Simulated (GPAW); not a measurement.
# Bi in GPAW: relaxation of the atoms with PBEsol

Aim: the relaxation of the atoms of Bi with PBEsol.

Everything below comes from runs of GPAW 26.7.0. Logs are shortened: lines on timing, memory, paths and dates and some standing lists are left out, and cuts for length are marked. The log counts tension as positive stress, the text compression.

**1. The cell of the first run**

The cell holds a slab with vacuum, 3 atoms: a = 4.539 Å, b = 4.539 Å, c = 26.829 Å, α = 90.00°, β = 90.00°, γ = 120.00°.

**2. Relaxation of the atoms, PBEsol (the (0 0 1) slab of Bi, cut from the database cell, not relaxed)**

File run.py:

```python
import numpy as np
from ase.constraints import FixAtoms
from ase.io import read, write
from ase.optimize import BFGS
from ase.units import Bohr
from gpaw import GPAW, PW, setup_paths
from gpaw.elf import elf_from_dft_calculation

setup_paths.insert(0, '.')

atoms = read('Bi.xyz')
atoms.pbc = (True, True, False)
atoms.set_constraint(FixAtoms([0]))

calc = GPAW(mode=PW(450),
            xc='PBEsol',
            kpts={'size': (7, 7, 1), 'gamma': True},
            occupations={'name': 'fermi-dirac', 'width': 0.05},
            nbands=36,
            convergence={'density': 1e-05, 'energy': 1e-05},
            maxiter=150,
            poissonsolver={'dipolelayer': 'xy'},
            symmetry={'extra_ids': [1, 0, 0]},
            txt='gpaw.txt')
atoms.calc = calc
opt = BFGS(atoms, trajectory='relax.traj', logfile='-')
done = opt.run(fmax=0.05, steps=100)
calc.write('gs.gpw')
write('result.traj', atoms)
print('Converged:', done)
print('Cell:', atoms.cell.cellpar().round(4))
print('Volume:', round(atoms.get_volume(), 4))
print(atoms.get_scaled_positions().round(5))

# fields on the real-space grid
write('density.cube', atoms, data=calc.get_pseudo_density() * Bohr**3)
write('potential.cube', atoms, data=calc.get_electrostatic_potential())
write('elf.cube', atoms, data=elf_from_dft_calculation(calc).data)

v = calc.get_electrostatic_potential().mean(axis=(0, 1))
z = np.arange(len(v)) * atoms.cell[2, 2] / len(v)
ef = calc.get_fermi_level()
np.savetxt('planar.dat', np.c_[z, v], fmt='%.4f')
below, above = np.interp([1.5, atoms.cell[2, 2] - 1.5], z, v) - ef
print(f'Work functions: bottom {below:.4f} eV, top {above:.4f} eV')
print('Dipole moment:', *calc.get_dipole_moment().round(5), 'e A')
```

File Bi.xyz:

```xyz
3
Lattice="4.5390002997 0.0000000000 0.0000000000 -2.2695001498 3.9308895674 0.0000000000 0.0000000000 0.0000000000 26.8290000000" Properties=species:S:1:pos:R:3 pbc="T T T"
Bi     0.0000000001      2.6205930446      7.5000000000
Bi     2.2695001499      1.3102965227     13.4145000000
Bi     0.0000000001      2.6205930446     19.3290000000
```

Potentials or basis: PAW data sets generated in the run's folder for this functional, pw.

The run is started by

```console
$ gpaw-setup -f PBEsol Bi
$ OMP_NUM_THREADS=1 python run.py
```

gpaw.txt:

```text
__  _  _
 | _ |_)|_||  |
 |__||  | ||/\| - 26.7.0

Input parameters:
  mode=PW(ecut=450.00000000000006),
  convergence={'density': 1e-05, 'energy': 1e-05},
  kpts=MonkhorstPack(size=(7, 7, 1), gamma=True),
  maxiter=150,
  nbands=36,
  occupations=Occupations(name='fermi-dirac', width=0.05),
  poissonsolver=PoissonSolver(dipolelayer='xy'),
  symmetry=Symmetry(extra_ids=array([1, 0, 0])),
  xc=XC(name='PBEsol')

Diagonalizing LCAO Hamiltonian
Converting LCAO to pw mode

        Bi

            Bi

        Bi

Atoms  # Å, Bohr magnetons
|   | symbol |        x |        y |         z |    initial magnetic moments |
|---|--------|----------|----------|-----------|-----------------------------|
| 0 |     Bi | 0.000000 | 2.620593 |  7.500000 | ( 0.0000,  0.0000,  0.0000) |
| 1 |     Bi | 2.269500 | 1.310297 | 13.414500 | ( 0.0000,  0.0000,  0.0000) |
| 2 |     Bi | 0.000000 | 2.620593 | 19.329000 | ( 0.0000,  0.0000,  0.0000) |

Unit cell  # Å
| periodic |         x |        y |         z |   lengths |     angles |
|----------|-----------|----------|-----------|-----------|------------|
|      yes |  4.539000 | 0.000000 |  0.000000 |  4.539000 |  90.000000 |
|      yes | -2.269500 | 3.930890 |  0.000000 |  4.539000 |  90.000000 |
|       no |  0.000000 | 0.000000 | 26.829000 | 26.829000 | 120.000000 |

Number of symmetries: 6
Symmetry operations  # r_c * U_cc + t_c -> r_c
|   | kind |            matrix            |
|---|------|------------------------------|
| 0 |  σ   |  1, 1, 0,  0,-1, 0,  0, 0, 1 |
| 1 |  E   |  1, 0, 0,  0, 1, 0,  0, 0, 1 |
| 2 |  C3  |  0, 1, 0, -1,-1, 0,  0, 0, 1 |
| 3 |  σ   |  0,-1, 0, -1, 0, 0,  0, 0, 1 |
| 4 |  σ   | -1, 0, 0,  1, 1, 0,  0, 0, 1 |
| 5 |  C3  | -1,-1, 0,  1, 0, 0,  0, 0, 1 |

BZ-sampling:
  Number of BZ points: 49
  Number of IBZ points: 8

  Monkhorst-Pack size: [7, 7, 1]
  Monkhorst-Pack shift: [0, 0, 0]

K-points  # in reciprocal-cell coordinates
|   |                                coordinates |     weight |
|---|--------------------------------------------|------------|
| 0 | (  0.00000000,   0.00000000,   0.00000000) | 0.02040816 |
| 1 | (  0.14285714,   0.00000000,   0.00000000) | 0.12244898 |
| 2 | (  0.28571429,  -0.14285714,   0.00000000) | 0.12244898 |
| 3 | (  0.28571429,   0.00000000,   0.00000000) | 0.12244898 |
| 4 | (  0.42857143,  -0.14285714,   0.00000000) | 0.24489796 |
| 5 | (  0.42857143,   0.00000000,   0.00000000) | 0.12244898 |
| 6 | (  0.42857143,   0.28571429,   0.00000000) | 0.12244898 |
| 7 | (  0.42857143,   0.42857143,   0.00000000) | 0.12244898 |

Plane wave coefficients: 10428
Cutoff: 450.00000000000006 eV

Spin-components: 1 (collinear spins)
Bands:           36
Projectors:      18
Spin-degeneracy: 2
Datatype:        complex128

Parallelization:
  kpt:    1
  domain: 1
  band:   1

Density:
  Valence electrons: 45.0
  Components: 1
  Grid points: [ 24  24 135]
  Charge: 0.0  # |e|

Potential:
  Grid points: [ 24  24 135]

species:
  Bi:
    name:    Bismuth
    Z:       83.0
    valence: 15
    core:    68
    charge:  0.0  # [|e|]
    compensation charges:
      type: gauss
      rc: 0.38  # [Å]
      lmax: 2
    cutoffs:
      filter: 2.23  # [Å]
      core: 2.33  # [Å]
    projectors
    | kind |    occ | energy [eV] | rcut [Å] |
    |------|--------|-------------|----------|
    |   6s |  2.000 |     -14.443 |    1.286 |
    |   6p |  3.000 |      -4.606 |    1.275 |
    |   5d | 10.000 |     -27.097 |    1.349 |
    |    s |        |      12.769 |    1.286 |
    |    p |        |      22.605 |    1.275 |
    |    d |        |       0.114 |    1.349 |

    Using partial waves for Bi as LCAO basis

Reference energy: -1754081.688683  # eV

eigensolver:
  PPCG
  Converge bands: occupied
  niter=2

density mixing:
  MSR1-Mixer
  Pratt-step length: 0.05
  Maximum mixing coefficient: 0.75
  Old densities: 10
  SVD Regularization: 0.005
  Good broyden scale: 1.0
  Trust region scale: 1.0
  Backstep threshold: 4.0
  History deletion threshold: 6.0
  Fourier metric: weight=20.0, sigma=0.015

occupation numbers:
  Fermi-Dirac:
    width: 0.0500  # eV

<gpaw.new.pw.poisson.DipoleLayerPWPoissonSolver object>
xc functional:
  name: PBEsol with 2 nearest neighbor stencil

convergence criteria:
- Maximum integral of absolute [dens]ity change: 1e-05 electrons / valence electron
- Maximum [total energy] change in last 3 cyles: 1e-05 eV / valence electron
- Maximum integral of absolute [eigenst]ate change: 4e-08 eV^2 / valence electron
maximum number of iterations: 150

SCF iterations
|iter     | |      energy | eigst |  dens |
|---------|-|-------------|-------|-------|
|iter:   1| |   -7.415853 | -0.44 |       |
|iter:   2| |   -7.434759 | -2.21 | -1.54 |
|iter:   3| |  -17.477544 | -2.11 | -1.56 |
|iter:   4| |   -8.064284 | -2.44 | -0.85 |
|iter:   5| |  -35.591595 | -1.46 | -1.14 |
|iter:   6| |   -8.088130 | -1.92 | -0.59 |
|iter:   7| |   -7.909235 | -3.22 | -1.16 |
|iter:   8| |   -7.601499 | -3.81 | -1.21 |
|iter:   9| |   -7.493274 | -3.71 | -1.44 |
|iter:  10| |   -7.431567 | -3.47 | -1.66 |
|iter:  11| |   -7.438233 | -4.25 | -2.29 |
|iter:  12| |   -7.431166 | -4.70 | -2.00 |
|iter:  13| |   -7.430243 | -4.64 | -2.43 |
|iter:  14| |   -7.430265 | -5.47 | -3.08 |
|iter:  15| |   -7.430216c| -5.46 | -3.12 |
|iter:  16| |   -7.430223c| -6.40 | -3.60 |
|iter:  17| |   -7.430207c| -7.33 | -3.85 |
|iter:  18| |   -7.430201c| -7.84c| -4.06 |
|iter:  19| |   -7.430209c| -7.72c| -3.75 |
|iter:  20| |   -7.430205c| -8.27c| -3.98 |
|iter:  21| |   -7.430207c| -8.69c| -4.40 |
|iter:  22| |   -7.430206c| -9.25c| -4.97 |
|iter:  23| |   -7.430206c| -9.64c| -4.99 |
|iter:  24| |   -7.430206c|-10.04c| -5.74c|

Converged in 24 steps
Energy contributions relative to reference atoms: (reference = -1754081.688683)

Energy contributions:
  Kinetic:          11.148688
  Coulomb:         -13.452901
  Zero:             -4.371090
  External:          0.000000
  Xc:               -0.716063
  Entropy:          -0.077680
  Spinorbit:         0.000000
  ----------------------------
  Free energy:      -7.469046
  Extrapolated:     -7.430206

dipole moment: (-2.481470, 1.432681, 0.000019)  # |e|*Ang

Fermi level: -2.451
Eigenvalues  # (at kpt = [0.000, 0.000, 0.000])
| band index |      eig [eV] | occ [0-2] |
|------------|---------------|-----------|
|          0 |       -25.461 |     2.000 |
|        ... |               |           |
|         13 |       -25.430 |     2.000 |
|         14 |       -25.430 |     2.000 |
|         15 |       -12.670 |     2.000 |
|         16 |       -12.666 |     2.000 |
|         17 |       -12.663 |     2.000 |
|         18 |        -3.231 |     2.000 |
|         19 |        -3.067 |     2.000 |
|         20 |        -2.882 |     2.000 |
|         21 |        -1.069 |     0.000 |
|         22 |        -1.069 |     0.000 |
|         23 |        -1.065 |     0.000 |
|         24 |        -1.065 |     0.000 |
|         25 |        -1.061 |     0.000 |
|         26 |        -1.061 |     0.000 |
|         27 |         0.764 |     0.000 |
|         28 |         1.209 |     0.000 |
|        ... |               |           |
|         35 |         4.720 |     0.000 |

No gap
No difference between direct/indirect transitions
vacuum-level: 2.411  # V
Workfunctions: 4.862, 4.862 eV (top, bottom)

Forces  # eV/Ang
|       x |        y |        z |
|---------|----------|----------|
| 0.00000 | -0.00000 |  0.03867 |  # Bi   0
| 0.00000 |  0.00000 | -0.00000 |  # Bi   1
| 0.00000 | -0.00000 | -0.03870 |  # Bi   2

# Writing to gs.gpw (mode='')
```

Run time: 1.8 min. Hardware: 1 thread of Arm Neoverse V2, shared host; peak memory 0.32 GiB.

Results:

```yaml
Free_energy: -7.4690 eV
Band_gap_on_the_k_mesh: none (metal or under the smearing width)
Dipole_across_the_slab: 0.00 e·Å
Work_function_of_the_upper_face: 4.86 eV
Work_function_of_the_lower_face: 4.86 eV
```

Final structure:
```yaml
crystal:
  lattice:
    - [4.53900, 0.00000, 0.00000]
    - [-2.26950, 3.93089, 0.00000]
    - [0.00000, 0.00000, 26.82900]
  atoms:
    - { symbol: Bi, position: [0.33333, 0.66667, 0.27955] }
    - { symbol: Bi, position: [0.66667, 0.33333, 0.50000] }
    - { symbol: Bi, position: [0.33333, 0.66667, 0.72045] }
```

Caveat: the relaxation stopped at its first step, so nothing moved; the real-space grid changes only in steps as the cell moves; spin-orbit coupling is left out, which moves the levels of the heavy elements.
